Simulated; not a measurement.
# SiGeH2 (singlet): one geometry, many settings at distance Si1–H3 = 1.855 Å

What do other methods and options give for SiGeH2 (singlet) at this geometry, and how long do they take?

Computed with an electronic-structure code, Gaussian basis. Level: the settings change from run to run.

19 further runs of the same task are left out: 2 for a mislabelled method, 11 that didn't finish, 6 set aside as unsound or not needed.

### Step 1. The geometry

The geometry derives from a PBE0/def2-TZVP stationary point (not a proven minimum). One bond is set to the value named and the two fragments are kept rigid. No spin-orbit coupling is included. The filled d shell of Ge may be among the frozen orbitals whatever the setting's name suggests; the logs give the count.

4 atoms, charge 0, spin multiplicity 1.

Atoms are counted from 1 here; the program's logs count them from 0.

Bond lengths: Si1–Ge2 2.167 Å, Si1–H4 1.620 Å, Ge2–H4 1.851 Å. Angles: Ge2–Si1–H4 56.3°, Si1–Ge2–H4 46.8°, Si1–H4–Ge2 76.9°.

### Step 2. BCCD on UHF/cc-pVDZ

in.yaml reads:

```yaml
crystal:
  periodic: [false, false, false]
  atoms:
    - {symbol: Si, position_ang: [0.000000, 0.075483, 1.521491]}
    - {symbol: Ge, position_ang: [0.000000, -0.005536, -0.643615]}
    - {symbol: H, position_ang: [0.000000, -0.399055, 3.314767]}
    - {symbol: H, position_ang: [0.000000, -1.305225, 0.673897]}
basis:
  gaussian: {orbitals: cc-pVDZ, fitting: {mean_field: def2-universal-jkfit}, point_charges: [{charge: -1.00, position_ang: [2.537, 0.444, 0.787]}]}
magnetization: {spin_polarized: true, initial_magnetization: 0}
correlation: {method: bccd, electrons: outside_noble_gas, diis_vectors: 12}
scf: {lower_state_search: off}
```

Launch:

```sh
$ dft run in.yaml --threads 1 --pin off --events-out ev --progress --plain --max-ram 2393MiB
```

Log, shortened:

```text
Functional definition: HF
  name "HF"
  cite "Fock, Z. Phys. 61, 126 (1930) doi:10.1007/BF01340294"
  parent pbe
[...]
430 factors; integrals over basis functions are off by at most 4.6e-1 eV
[...]
mean field -64363.48519288 eV, -2365.3144537011 hartree, gradient 9.1e-6 eV, S^2 0.000000; 0 other end points of the search recorded, 0 dependent functions left out
19 core orbitals not correlated: weight in the atoms' cores, before any rotation towards them, 1.000 or more for the frozen orbitals, at most 0.000 for the correlated occupied ones
reference -64363.48519288 eV, -2365.3144537011 hartree; 5, 5 occupied and 31, 31 virtual orbitals, 430 factors
second order -5.14771658 eV of doubles, -0.00000000 eV of singles
cycle   1  -5.69387674 eV  change   -5.5e-1 eV  update   9.9e-2
[...]
cycle  13  -6.02604939 eV  change    5.9e-6 eV  update   1.2e-5
Total energy: -64369.51124227 eV, -2365.5359069316 hartree
Checks for a lower state left out: stability, starts, cluster_reference, orbital_swaps, neighbouring_geometries, increment
```

Run time: 0.97 s. Hardware: 1 thread of Arm Neoverse V1, shared host.

From the report: ⟨S²⟩ of the determinant 0.000 (pure singlet: 0.00); correlation -6.0260 eV; largest double amplitude 0.13.

### Step 3. HF/6-31G*

in.yaml reads:

```yaml
crystal:
  periodic: [false, false, false]
  atoms:
    - {symbol: Si, position_ang: [0.000000, 0.075483, 1.521491]}
    - {symbol: Ge, position_ang: [0.000000, -0.005536, -0.643615]}
    - {symbol: H, position_ang: [0.000000, -0.399055, 3.314767]}
    - {symbol: H, position_ang: [0.000000, -1.305225, 0.673897]}
basis:
  gaussian: {orbitals: "6-31G*", fitting: {mean_field: def2-universal-jkfit}}
magnetization: {spin_polarized: false}
hamiltonian: {xc: hf}
output: {forces: true, orbitals: {seedname: orbitals}}
```

Launched as before.

Log, shortened:

```text
Functional definition: HF
  name "HF"
  cite "Fock, Z. Phys. 61, 126 (1930) doi:10.1007/BF01340294"
  parent pbe
[...]
430 factors; integrals over basis functions are off by at most 1.2e-1 eV
[...]
mean field -64355.66154622 eV, -2365.0269399895 hartree, gradient 2.7e-5 eV, S^2 0.000000; 0 other end points of the search recorded, 0 dependent functions left out
[...]
reference -64355.66154622 eV, -2365.0269399895 hartree; 24, 24 occupied and 34, 34 virtual orbitals, 430 factors
Total energy: -64355.66154622 eV, -2365.0269399895 hartree
Atom 0 at     0.000000     0.075483     1.521491 Å, force     0.000000    -0.980749     3.241297 eV/Å
Atom 1 at     0.000000    -0.005536    -0.643615 Å, force    -0.000000     0.200308    -0.104698 eV/Å
Atom 2 at     0.000000    -0.399055     3.314767 Å, force     0.000000     0.903066    -3.365278 eV/Å
Atom 3 at     0.000000    -1.305225     0.673897 Å, force    -0.000000    -0.122625     0.228680 eV/Å
Dipole moment:     0.000000     0.055298    -0.007288 e Å
```

Run time: 0.39 s. Hardware: 1 thread of Arm Neoverse V1, shared host.

### Step 4. CCSDT on RHF/6-31G

Changes to in.yaml since step 3:

```diff
@@ -8,5 +8,4 @@
 basis:
-  gaussian: {orbitals: "6-31G*", fitting: {mean_field: def2-universal-jkfit}}
+  gaussian: {orbitals: 6-31G}
 magnetization: {spin_polarized: false}
-hamiltonian: {xc: hf}
-output: {forces: true, orbitals: {seedname: orbitals}}
+correlation: {method: ccsdt, electrons: outside_noble_gas}
```

Same command.

Log, shortened:

```text
Functional definition: HF
  name "HF"
  cite "Fock, Z. Phys. 61, 126 (1930) doi:10.1007/BF01340294"
  parent pbe
[...]
806 factors; integrals over basis functions are off by at most 1.5e-7 eV
[...]
mean field -64353.36756671 eV, -2364.9426377973 hartree, gradient 2.4e-6 eV, S^2 0.000000; 0 other end points of the search recorded, 0 dependent functions left out; unrestricted orbitals would lower it
19 core orbitals not correlated: weight in the atoms' cores, before any rotation towards them, 0.999 or more for the frozen orbitals, at most 0.001 for the correlated occupied ones
reference -64353.36756671 eV, -2364.9426377973 hartree; 5, 5 occupied and 22, 22 virtual orbitals, 806 factors
second order -3.26289494 eV of doubles, -0.00000000 eV of singles
cycle   1  -3.67400146 eV  change   -4.1e-1 eV  update   1.0e-1
[...]
cycle  15  -4.18551116 eV  change   -4.1e-7 eV  update   4.8e-7
Total energy: -64357.55307786 eV, -2365.0964524953 hartree
```

Run time: 1.9 s. Hardware: 1 thread of Arm Neoverse V1, shared host.

From the report: correlation -4.1855 eV; T1 0.019; largest double amplitude 0.18.

### Step 5. CISD/cc-pVDZ

Changes to in.yaml since step 4:

```diff
@@ -8,4 +8,4 @@
 basis:
-  gaussian: {orbitals: 6-31G}
-magnetization: {spin_polarized: false}
-correlation: {method: ccsdt, electrons: outside_noble_gas}
+  gaussian: {orbitals: cc-pVDZ}
+correlation: {active_space: {ras: {orbitals: [5, 0, 31], electrons: 10, max_holes: 2, max_particles: 2}, fixed_orbitals: true}}
+scf: {lower_state_search: off}
```

The command is unchanged.

Log:

```text
Functional definition: HF
  name "HF"
  cite "Fock, Z. Phys. 61, 126 (1930) doi:10.1007/BF01340294"
  parent pbe
  exchange = exact_x
  correlation = 0
these checks for a lower state are left out or cut short: stability, starts, cluster_reference, orbital_swaps, neighbouring_geometries, increment
601 factors; integrals over basis functions are off by at most 1.3e-3 eV
mean field evaluation 1: about -64362.7546 eV, gradient 8.0e0 eV
mean field evaluation 2: about -64362.7696 eV, gradient 8.0e0 eV
mean field evaluation 4: about -64363.2500 eV, gradient 1.8e0 eV
mean field evaluation 8: about -64363.2720 eV, gradient 1.5e-3 eV
mean field -64363.27197333 eV, -2365.3066180270 hartree, gradient 2.2e-6 eV, S^2 0.000000; 0 other end points of the search recorded, 0 dependent functions left out
reference -64363.27197333 eV, -2365.3066180270 hartree; 24, 24 occupied and 31, 31 virtual orbitals, 601 factors
state -64368.69501630 eV, -2365.5059111806 hartree
Total energy: -64368.69501630 eV, -2365.5059111806 hartree
Checks for a lower state left out: stability, starts, cluster_reference, orbital_swaps, neighbouring_geometries, increment
```

It took 1.1 s on 1 thread of Arm Neoverse V1, shared host.

From the report: 17,756 determinants.

### Step 6. MRCISD+Q(2,6)/6-31G

in.yaml reads:

```yaml
crystal:
  periodic: [false, false, false]
  atoms:
    - {symbol: Si, position_ang: [0.000000, 0.075483, 1.521491]}
    - {symbol: Ge, position_ang: [0.000000, -0.005536, -0.643615]}
    - {symbol: H, position_ang: [0.000000, -0.399055, 3.314767]}
    - {symbol: H, position_ang: [0.000000, -1.305225, 0.673897]}
basis:
  gaussian: {orbitals: 6-31G}
correlation: {method: fic_mrcisd_q, electrons: outside_noble_gas, active_space: {window: {electrons: 2, orbitals: 6}, states: [{multiplicity: 1, weights: [1, 1]}]}}
```

Launched as before.

Log, shortened:

```text
Functional definition: HF
  name "HF"
  cite "Fock, Z. Phys. 61, 126 (1930) doi:10.1007/BF01340294"
  parent pbe
[...]
806 factors; integrals over basis functions are off by at most 1.5e-7 eV
[...]
mean field -64353.36756671 eV, -2364.9426377973 hartree, gradient 2.4e-6 eV, S^2 0.000000; 0 other end points of the search recorded, 0 dependent functions left out; unrestricted orbitals would lower it
reference -64353.36756671 eV, -2364.9426377973 hartree; 24, 24 occupied and 22, 22 virtual orbitals, 806 factors
state -64353.99973109 eV, -2364.9658694100 hartree
state -64351.31136123 eV, -2364.8670736399 hartree
contracted CI cycle   1: correlation 0.00000000 eV, 0.0000000000 hartree, residual 1.09e1 eV
contracted CI cycle   2: correlation -2.89648447 eV, -0.1064438410 hartree, residual 2.63e0 eV
contracted CI cycle   3: correlation -3.12924509 eV, -0.1149976360 hartree, residual 9.30e-1 eV
[...]
contracted CI cycle   2: correlation -2.80047758 eV, -0.1029156529 hartree, residual 2.47e0 eV
contracted CI cycle   3: correlation -3.01380856 eV, -0.1107554217 hartree, residual 8.79e-1 eV
contracted CI cycle   4: correlation -3.03688566 eV, -0.1116034897 hartree, residual 3.07e-1 eV
contracted CI cycle   5: correlation -3.04005689 eV, -0.1117200300 hartree, residual 1.32e-1 eV
contracted CI cycle   6: correlation -3.04061936 eV, -0.1117407005 hartree, residual 5.44e-2 eV
contracted CI cycle   7: correlation -3.04070706 eV, -0.1117439235 hartree, residual 2.04e-2 eV
contracted CI cycle   8: correlation -3.04071891 eV, -0.1117443588 hartree, residual 7.06e-3 eV
contracted CI cycle   9: correlation -3.04072046 eV, -0.1117444160 hartree, residual 2.67e-3 eV
contracted CI cycle  10: correlation -3.04072068 eV, -0.1117444240 hartree, residual 9.81e-4 eV
state -64351.31136123 eV, -2364.8670736399 hartree; corrected -64354.70746538 eV, -2364.9918781653 hartree
Total energy: -64356.11538056 eV, -2365.0436180939 hartree
```

It took 6 s on 1 thread of Arm Neoverse V1, shared host.

From the report: 36 determinants; active occupations (of the averaged states) 1.41, 0.48, 0.08, 0.02, 0.00, 0.00.

### Step 7. CCSD on UHF/6-31G

in.yaml reads:

```yaml
crystal:
  periodic: [false, false, false]
  atoms:
    - {symbol: Si, position_ang: [0.000000, 0.075483, 1.521491]}
    - {symbol: Ge, position_ang: [0.000000, -0.005536, -0.643615]}
    - {symbol: H, position_ang: [0.000000, -0.399055, 3.314767]}
    - {symbol: H, position_ang: [0.000000, -1.305225, 0.673897]}
basis:
  gaussian: {orbitals: 6-31G, point_charges: [{charge: -1.00, position_ang: [4.035, -0.897, 0.788]}]}
magnetization: {spin_polarized: true, initial_magnetization: 0}
correlation: {method: ccsd, electrons: outside_noble_gas, diis_vectors: 1}
scf: {omitted_lower_state_checks: [cluster_reference]}
output: {forces: true}
```

Same command.

Log, shortened:

```text
Functional definition: HF
  name "HF"
  cite "Fock, Z. Phys. 61, 126 (1930) doi:10.1007/BF01340294"
  parent pbe
[...]
454 factors; integrals over basis functions are off by at most 2.1e-4 eV
[...]
mean field -64353.54268614 eV, -2364.9490733176 hartree, gradient 4.2e-6 eV, S^2 0.491269; 5 other end points of the search recorded, 0 dependent functions left out
19 core orbitals not correlated: weight in the atoms' cores, before any rotation towards them, 0.999 or more for the frozen orbitals, at most 0.001 for the correlated occupied ones
reference -64353.54268614 eV, -2364.9490733176 hartree; 5, 5 occupied and 22, 22 virtual orbitals, 454 factors
second order -2.67915441 eV of doubles, -0.00000000 eV of singles
cycle   1  -3.16774797 eV  change   -4.9e-1 eV  update   1.1e-1
[...]
cycle  27  -3.85835672 eV  change    7.0e-7 eV  update   3.1e-7
[...]
Total energy: -64357.40104285 eV, -2365.0908653116 hartree
Atom 0 at     0.000000     0.075483     1.521491 Å, force    -0.138399    -0.111956     4.302300 eV/Å
Atom 1 at     0.000000    -0.005536    -0.643615 Å, force     0.076268     0.205980    -1.971251 eV/Å
Atom 2 at     0.000000    -0.399055     3.314767 Å, force     0.087383     0.623479    -2.317038 eV/Å
Atom 3 at     0.000000    -1.305225     0.673897 Å, force     0.048194    -0.706906    -0.015151 eV/Å
Dipole moment:     0.345165     0.012746    -0.015487 e Å
Checks for a lower state left out: cluster_reference
```

Run time: 3.2 s. Hardware: 1 thread of Arm Neoverse V1, shared host.

From the report: ⟨S²⟩ of the determinant 0.491 (pure singlet: 0.00); correlation -3.8584 eV; T1 0.092; largest double amplitude 0.18.

### Step 8. BCCD on RHF/6-31G

in.yaml reads:

```yaml
crystal:
  periodic: [false, false, false]
  atoms:
    - {symbol: Si, position_ang: [0.000000, 0.075483, 1.521491]}
    - {symbol: Ge, position_ang: [0.000000, -0.005536, -0.643615]}
    - {symbol: H, position_ang: [0.000000, -0.399055, 3.314767]}
    - {symbol: H, position_ang: [0.000000, -1.305225, 0.673897]}
basis:
  gaussian: {orbitals: 6-31G, point_charges: [{charge: 0.50, position_ang: [3.425, 0.697, -0.336]}]}
magnetization: {spin_polarized: false}
correlation: {method: bccd, electrons: valence, diis_vectors: 4}
scf: {omitted_lower_state_checks: [cluster_reference]}
```

The command is unchanged.

Log, shortened:

```text
Functional definition: HF
  name "HF"
  cite "Fock, Z. Phys. 61, 126 (1930) doi:10.1007/BF01340294"
  parent pbe
[...]
454 factors; integrals over basis functions are off by at most 2.1e-4 eV
[...]
mean field -64353.55547113 eV, -2364.9495431576 hartree, gradient 1.5e-6 eV, S^2 0.000000; 0 other end points of the search recorded, 0 dependent functions left out; unrestricted orbitals would lower it
14 core orbitals not correlated: weight in the atoms' cores, before any rotation towards them, 1.000 or more for the frozen orbitals, at most 0.000 for the correlated occupied ones
reference -64353.55547113 eV, -2364.9495431576 hartree; 10, 10 occupied and 22, 22 virtual orbitals, 454 factors
second order -7.54672114 eV of doubles, -0.00000000 eV of singles
cycle   1  -7.51270346 eV  change    3.4e-2 eV  update   9.3e-2
[...]
cycle  11  -7.89520149 eV  change   -1.5e-5 eV  update   1.1e-5
Total energy: -64361.45067262 eV, -2365.2396864607 hartree
Checks for a lower state left out: cluster_reference
```

It took 0.9 s on 1 thread of Arm Neoverse V1, shared host.

From the report: correlation -7.8952 eV; largest double amplitude 0.15.

### Step 9. BCCD on UHF/6-31G*

in.yaml reads:

```yaml
crystal:
  periodic: [false, false, false]
  atoms:
    - {symbol: Si, position_ang: [0.000000, 0.075483, 1.521491]}
    - {symbol: Ge, position_ang: [0.000000, -0.005536, -0.643615]}
    - {symbol: H, position_ang: [0.000000, -0.399055, 3.314767]}
    - {symbol: H, position_ang: [0.000000, -1.305225, 0.673897]}
basis:
  gaussian: {orbitals: "6-31G*"}
magnetization: {spin_polarized: true, initial_magnetization: 0}
correlation: {method: bccd, electrons: outside_noble_gas}
scf: {lower_state_search: off}
```

The command is unchanged.

Log, shortened:

```text
Functional definition: HF
  name "HF"
  cite "Fock, Z. Phys. 61, 126 (1930) doi:10.1007/BF01340294"
  parent pbe
[...]
539 factors; integrals over basis functions are off by at most 8.2e-4 eV
[...]
mean field -64355.66409706 eV, -2365.0270337310 hartree, gradient 3.7e-6 eV, S^2 0.000000; 0 other end points of the search recorded, 0 dependent functions left out
19 core orbitals not correlated: weight in the atoms' cores, before any rotation towards them, 1.000 or more for the frozen orbitals, at most 0.000 for the correlated occupied ones
reference -64355.66409706 eV, -2365.0270337310 hartree; 5, 5 occupied and 34, 34 virtual orbitals, 539 factors
second order -4.66085850 eV of doubles, -0.00000000 eV of singles
cycle   1  -5.18504455 eV  change   -5.2e-1 eV  update   9.7e-2
[...]
cycle  11  -5.52326355 eV  change   -1.2e-6 eV  update   6.1e-6
Total energy: -64361.18736061 eV, -2365.2300099227 hartree
Checks for a lower state left out: stability, starts, cluster_reference, orbital_swaps, neighbouring_geometries, increment
```

Run time: 1.4 s. Hardware: 1 thread of Arm Neoverse V1, shared host.

From the report: ⟨S²⟩ of the determinant 0.000 (pure singlet: 0.00); correlation -5.5233 eV; largest double amplitude 0.14.

### Step 10. CISD/cc-pVDZ

in.yaml reads:

```yaml
crystal:
  periodic: [false, false, false]
  atoms:
    - {symbol: Si, position_ang: [0.000000, 0.075483, 1.521491]}
    - {symbol: Ge, position_ang: [0.000000, -0.005536, -0.643615]}
    - {symbol: H, position_ang: [0.000000, -0.399055, 3.314767]}
    - {symbol: H, position_ang: [0.000000, -1.305225, 0.673897]}
basis:
  gaussian: {orbitals: cc-pVDZ, point_charges: [{charge: -1.00, position_ang: [2.808, 0.617, 0.216]}]}
correlation: {active_space: {ras: {orbitals: [5, 0, 31], electrons: 10, max_holes: 2, max_particles: 2}, fixed_orbitals: true}}
```

The command is unchanged.

Log:

```text
Functional definition: HF
  name "HF"
  cite "Fock, Z. Phys. 61, 126 (1930) doi:10.1007/BF01340294"
  parent pbe
  exchange = exact_x
  correlation = 0
601 factors; integrals over basis functions are off by at most 1.3e-3 eV
mean field evaluation 1: about -64362.6215 eV, gradient 9.6e0 eV
mean field evaluation 2: about -64362.6367 eV, gradient 9.6e0 eV
mean field evaluation 4: about -64363.2808 eV, gradient 2.0e0 eV
mean field evaluation 8: about -64363.3141 eV, gradient 2.1e-3 eV
mean field -64363.31412746 eV, -2365.3081671630 hartree, gradient 4.4e-6 eV, S^2 0.000000; 0 other end points of the search recorded, 0 dependent functions left out
reference -64363.31412746 eV, -2365.3081671630 hartree; 24, 24 occupied and 31, 31 virtual orbitals, 601 factors
state -64368.76394910 eV, -2365.5084444141 hartree
Total energy: -64368.76394910 eV, -2365.5084444141 hartree
```

Wall time 1.1 s (1 thread of Arm Neoverse V1, shared host).

From the report: 33,636 determinants.

### Step 11. All runs side by side

```tsv
level	correlated	functions	energy (eV)	time
BCCD on UHF/cc-pVDZ (beside a point charge)	outside noble gas	55	-64369.5112	0.97 s
HF/6-31G*		58	-64355.6615	0.39 s
CCSDT on RHF/6-31G	outside noble gas	46	-64357.5531	1.9 s
CISD/cc-pVDZ	outside noble gas	55	-64368.6950	1.1 s
MRCISD+Q(2,6)/6-31G (mean of several states)	outside noble gas	46	-64356.1154	6 s
CCSD on UHF/6-31G (beside a point charge)	outside noble gas	46	-64357.4010	3.2 s
BCCD on RHF/6-31G (beside a point charge)	valence	46	-64361.4507	0.9 s
BCCD on UHF/6-31G*	outside noble gas	58	-64361.1874	1.4 s
CISD/cc-pVDZ (beside a point charge)	outside noble gas	55	-64368.7639	1.1 s
```

### Step 12. Results

```
quantity                                              value
    runs                                                  9
quickest                                  HF/6-31G*, 0.39 s
 slowest  MRCISD+Q(2,6)/6-31G (mean of several states), 6 s
```

Total energies in different bases, with other cores or another treatment of relativity can't be set against each other. MRCISD+Q(2,6)/6-31G (mean of several states) took 15 times as long as HF/6-31G*; the jobs differ in more than the method.
